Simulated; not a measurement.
# CH₂BNTe: trial inputs and their diagnosis

5 inputs were typed for CH₂BNTe. Each is run as it stands; the log then has to tell whether the result can be used.

The runs use an electronic-structure code, Gaussian basis; the settings change from run to run.

## Step 1: The molecule

The structure was relaxed beforehand with PBE0-D4/def2-TZVP. Te takes a core potential in def2 sets; no spin-orbit term is included.

SMILES `B1N=C[Te]1`, 6 atoms, charge 0, spin multiplicity 1.

Atoms are counted from 1 here; the program's logs count them from 0.

Bond lengths: B1–N2 1.444 Å, B1–Te4 2.205 Å, B1–H5 1.189 Å, N2–C3 1.282 Å, C3–Te4 2.159 Å, C3–H6 1.095 Å. Angles: N2–B1–Te4 102.9°, N2–B1–H5 126.8°, Te4–B1–H5 127.4°, B1–N2–C3 86.7°, N2–C3–Te4 111.9°, N2–C3–H6 125.4°, Te4–C3–H6 122.3°, B1–Te4–C3 50.9°.

Geometry (Å):

```
B    -0.28987    0.64638   -0.66093
N     1.04958    0.32116   -0.23134
C     0.51662   -0.59241    0.49323
Te   -1.39534   -1.22468   -0.28539
H    -0.74433    1.73456   -0.81419
H     0.90535   -0.94910    1.45242
```

## Step 2: Input 1

Input file in.yaml:

```yaml
crystal:
  periodic: [false, false, false]
  atoms:
    - {symbol: B, position_ang: [-0.289873, 0.646381, -0.660929]}
    - {symbol: N, position_ang: [1.049580, 0.321157, -0.231338]}
    - {symbol: C, position_ang: [0.516616, -0.592407, 0.493227]}
    - {symbol: Te, position_ang: [-1.395344, -1.224680, -0.285394]}
    - {symbol: H, position_ang: [-0.744332, 1.734555, -0.814185]}
    - {symbol: H, position_ang: [0.905352, -0.949105, 1.452418]}
basis:
  gaussian: {orbitals: def2-TZVP, fitting: {mean_field: cc-pVTZ-jkfit}}
hamiltonian: {xc: {name: HF}}
correlation: {method: ccsd_t, electrons: outside_noble_gas}
```

Launch:

```sh
> dft run in.yaml --threads 2 --pin off --events-out ev --progress --plain --max-ram 4352MiB
```

Output:

```text
Functional definition: HF
  name "HF"
  cite "Fock, Z. Phys. 61, 126 (1930) doi:10.1007/BF01340294"
  parent pbe
  exchange = exact_x
  correlation = 0
Error: <dir> the basis set cc-pVTZ-JKFIT has no functions for Te
```

Run time: 0.05 s. Hardware: 2 threads of Arm Neoverse V1, shared host.

Diagnosis: The program refused the input. The fitting set named has no entry for an element of this molecule. Cure: leave the fitting key out, or name a set that covers all elements and suits the basis.

## Step 3: Input 2

Input file in.yaml:

```yaml
crystal:
  periodic: [false, false, false]
  atoms:
    - {symbol: B, position_ang: [-0.289873, 0.646381, -0.660929]}
    - {symbol: N, position_ang: [1.049580, 0.321157, -0.231338]}
    - {symbol: C, position_ang: [0.516616, -0.592407, 0.493227]}
    - {symbol: Te, position_ang: [-1.395344, -1.224680, -0.285394]}
    - {symbol: H, position_ang: [-0.744332, 1.734555, -0.814185]}
    - {symbol: H, position_ang: [0.905352, -0.949105, 1.452418]}
basis:
  gaussian: {orbitals: def2-TZVPD, fitting: {mean_field: cc-pVTZ-jkfit}}
hamiltonian: {xc: {name: revPBE}, dispersion: d3bjatm, pseudopotentials: {relativity: scalar}}
scf: {lower_state_search: full}
output: {forces: true}
```

Same command.

Output:

```text
Functional definition: revPBE
  name "revPBE"
  cite "Zhang & Yang, Phys. Rev. Lett. 80, 890 (1998) doi:10.1103/PhysRevLett.80.890"
  cite "Perdew, Burke & Ernzerhof, Phys. Rev. Lett. 77, 3865 (1996) doi:10.1103/PhysRevLett.77.3865"
  parameter kappa = 1.245
  parameter beta = 0.06672455060314922
  exchange = pbe_x(kappa = kappa, mu = beta*pi^2/3)
  correlation = pbe_c(beta = beta)
Error: <dir> the basis set cc-pVTZ-JKFIT has no functions for Te
```

Run time: 0.1 s. Hardware: 2 threads of Arm Neoverse V1, shared host.

What is wrong: Refused before any calculation. The fitting set named has no entry for an element of this molecule. Cure: leave the fitting key out, or name a set that covers all elements and suits the basis.

## Step 4: Input 3

Input file in.yaml:

```yaml
crystal:
  periodic: [false, false, false]
  atoms:
    - {symbol: B, position_ang: [-0.289873, 0.646381, -0.660929]}
    - {symbol: N, position_ang: [1.049580, 0.321157, -0.231338]}
    - {symbol: C, position_ang: [0.516616, -0.592407, 0.493227]}
    - {symbol: Te, position_ang: [-1.395344, -1.224680, -0.285394]}
    - {symbol: H, position_ang: [-0.744332, 1.734555, -0.814185]}
    - {symbol: H, position_ang: [0.905352, -0.949105, 1.452418]}
basis:
  gaussian: {orbitals: x2c-TZVPPall, point_charges: [{charge: 0.50, position_ang: [3.602, 0.890, -0.526]}]}
hamiltonian: {xc: {name: HF}}
correlation: {active_space: {window: {electrons: 6, orbitals: 2}}}
output: {forces: true}
```

Launched as before.

Output:

```text
Functional definition: HF
  name "HF"
  cite "Fock, Z. Phys. 61, 126 (1930) doi:10.1007/BF01340294"
  parent pbe
  exchange = exact_x
  correlation = 0
1342 factors; integrals over basis functions are off by at most 1.3e-3 eV
mean field evaluation 1: about -188006.0740 eV, gradient 4.1e1 eV
mean field evaluation 2: about -188006.1633 eV, gradient 4.1e1 eV
mean field evaluation 4: about -188010.4808 eV, gradient 4.2e0 eV
mean field evaluation 8: about -188010.6132 eV, gradient 7.8e-1 eV
mean field evaluation 16: about -188010.6234 eV, gradient 2.2e-6 eV
mean field -188010.62336212 eV, -6909.2629703802 hartree, gradient 2.2e-6 eV, S^2 0.000000; 1 other end points of the search recorded, 0 dependent functions left out
reference -188010.62336212 eV, -6909.2629703802 hartree; 36, 36 occupied and 145, 145 virtual orbitals, 1342 factors
Error: 6 electrons in 2 orbitals form no window around the highest filled level of the reference
```

Wall time 7 s (2 threads of Arm Neoverse V1, shared host); peak memory 0.43 GiB.

**Diagnosis.** The run stopped with an error. The active space doesn't fit the electrons. 

## Step 5: Input 4

Input file in.yaml:

```yaml
crystal:
  periodic: [false, false, false]
  atoms:
    - {symbol: B, position_ang: [-0.255683, 0.742537, -0.630630]}
    - {symbol: N, position_ang: [1.214281, 0.298726, -0.358026]}
    - {symbol: C, position_ang: [0.561526, -0.422217, 0.534206]}
    - {symbol: Te, position_ang: [-1.232227, -1.204313, -0.104634]}
    - {symbol: H, position_ang: [-0.667330, 1.743010, -1.093297]}
    - {symbol: H, position_ang: [0.904297, -0.954751, 1.363334]}
basis:
  gaussian: {orbitals: def2-TZVP, nuclear_model: gaussian}
hamiltonian: {xc: {name: CAM-B3LYP}, dispersion: d3bj}
scf: {lower_state_search: off}
relax: {f_tol: 0.001, max_steps: 2}
output: {forces: true}
```

Launched as before.

Output:

```text
Functional definition: CAM-B3LYP
  name "CAM-B3LYP"
  cite "Yanai, Tew & Handy, Chem. Phys. Lett. 393, 51 (2004) doi:10.1016/j.cplett.2004.06.011"
  cite "Iikura, Tsuneda, Yanai & Hirao, J. Chem. Phys. 115, 3540 (2001) doi:10.1063/1.1383587"
  cite "Becke, Phys. Rev. A 38, 3098 (1988) doi:10.1103/PhysRevA.38.3098"
  cite "Lee, Yang & Parr, Phys. Rev. B 37, 785 (1988) doi:10.1103/PhysRevB.37.785"
  cite "Vosko, Wilk & Nusair, Can. J. Phys. 58, 1200 (1980) doi:10.1139/p80-159"
  parameter alpha = 0.19
  parameter beta = 0.46
  parameter omega = 0.33/bohr
  parameter ac = 0.81
  # Exact exchange under (alpha + beta erf(omega r))/r, Becke's under what is left of 1/r.
  exchange = (1 - alpha - beta)*b88_x + beta*b88_x_sr(omega) + alpha*exact_x + beta*exact_x_lr(omega)
  correlation = (1 - ac)*vwn5_c + ac*lyp_c
these checks for a lower state are left out or cut short: stability, starts, cluster_reference, orbital_swaps, neighbouring_geometries, increment
1008 factors; their error is unknown
297 factors; integrals over basis functions are off by at most 2.2e-5 eV
mean field evaluation 1: about -10517.2115 eV, gradient 6.2e1 eV
mean field evaluation 2: about -10489.4214 eV, gradient 1.2e2 eV
mean field evaluation 4: about -10525.9736 eV, gradient 9.6e0 eV
mean field evaluation 8: about -10526.1786 eV, gradient 1.5e-1 eV
mean field evaluation 16: about -10526.2560 eV, gradient 7.4e-4 eV
mean field -10526.25599327 eV, -386.8327728000 hartree, gradient 7.4e-6 eV, S^2 0.000000; 0 other end points of the search recorded, 0 dependent functions left out
the calculation of the forces begins
reference -10526.25610246 eV, -386.8327768127 hartree; 22, 22 occupied and 133, 133 virtual orbitals, 1008 factors
relax step   1: F+E_penalty+E_count = -10526.37969942 eV  Δ(F+E_penalty+E_count) = +0.000e0 eV  max|allowed force component| = 3.823e0 eV/Å  Δτ_max = 0.0000 Å  (22 SCF iters, accepted)
these checks for a lower state are left out or cut short: stability, starts, cluster_reference, orbital_swaps, neighbouring_geometries, increment
1008 factors; their error is unknown
297 factors; integrals over basis functions are off by at most 2.4e-5 eV
mean field evaluation 32: about -10526.6155 eV, gradient 6.2e-3 eV
mean field -10526.61548542 eV, -386.8459838930 hartree, gradient 1.9e-6 eV, S^2 0.000000; 0 other end points of the search recorded, 0 dependent functions left out
the calculation of the forces begins
reference -10526.61559391 eV, -386.8459878800 hartree; 22, 22 occupied and 133, 133 virtual orbitals, 1008 factors
relax step   2: F+E_penalty+E_count = -10526.73945857 eV  Δ(F+E_penalty+E_count) = -3.598e-1 eV  max|allowed force component| = 3.924e0 eV/Å  Δτ_max = 0.1960 Å  (30 SCF iters, accepted)
Error: geometry relaxation did not converge after 2 steps: max|allowed force component| = 3.92e0 eV/Å (threshold 1.0e-3). Raise `relax.max_steps` over both its present limit and 2, loosen `relax.f_tol`, or start from a geometry closer to equilibrium. Where this run's directory can be resumed (`checkpoint.write`), a resume goes on for up to `relax.max_steps` more
```

It took 7.5 s on 2 threads of Arm Neoverse V1, shared host; peak memory 0.35 GiB.

**Diagnosis.** It stopped unconverged. The relaxation is allowed too few steps for its threshold. The start was also shaken off the relaxed geometry, so there is far to go. Its coordinates are also moved off the relaxed structure. To mend it, raise relax.max_steps.

## Step 6: Input 5

Input file in.yaml:

```yaml
crystal:
  periodic: [false, false, false]
  atoms:
    - {symbol: B, position_ang: [-0.289873, 0.646381, -0.660929]}
    - {symbol: N, position_ang: [1.049580, 0.321157, -0.231338]}
    - {symbol: C, position_ang: [0.516616, -0.592407, 0.493227]}
    - {symbol: Te, position_ang: [-1.395344, -1.224680, -0.285394]}
    - {symbol: H, position_ang: [-0.744332, 1.734555, -0.814185]}
    - {symbol: H, position_ang: [0.905352, -0.949105, 1.452418]}
basis:
  gaussian: {orbitals: STO-3G}
hamiltonian: {xc: {name: wB97M-V}, dispersion: rvv10}
```

Launched as before.

Output:

```text
Error: invalid value for `hamiltonian.dispersion`: this functional's text states its nonlocal part
```

It took 0.05 s on 2 threads of Arm Neoverse V1, shared host.

Diagnosis: The program refused the input. The dispersion term doesn't go with the functional. To mend it, leave the dispersion key out, since this functional holds its own nonlocal correlation.

## Step 7: How the tries ended

```
input                level                ended                                                               cause    time
    1    CCSD(T)/def2-TZVP              refused  the fitting set named has no entry for an element of this molecule  0.05 s
    2    revPBE/def2-TZVPD              refused  the fitting set named has no entry for an element of this molecule   0.1 s
    3      HF/x2c-TZVPPall  stopped by an error                          the active space doesn't fit the electrons     7 s
    4  CAM-B3LYP/def2-TZVP        not converged           the relaxation is allowed too few steps for its threshold   7.5 s
    5       wB97M-V/STO-3G              refused                  the dispersion term doesn't go with the functional  0.05 s
```

**Reading.** 3 refused, 1 stopped by an error, 1 not converged. A refusal costs next to no computing time.
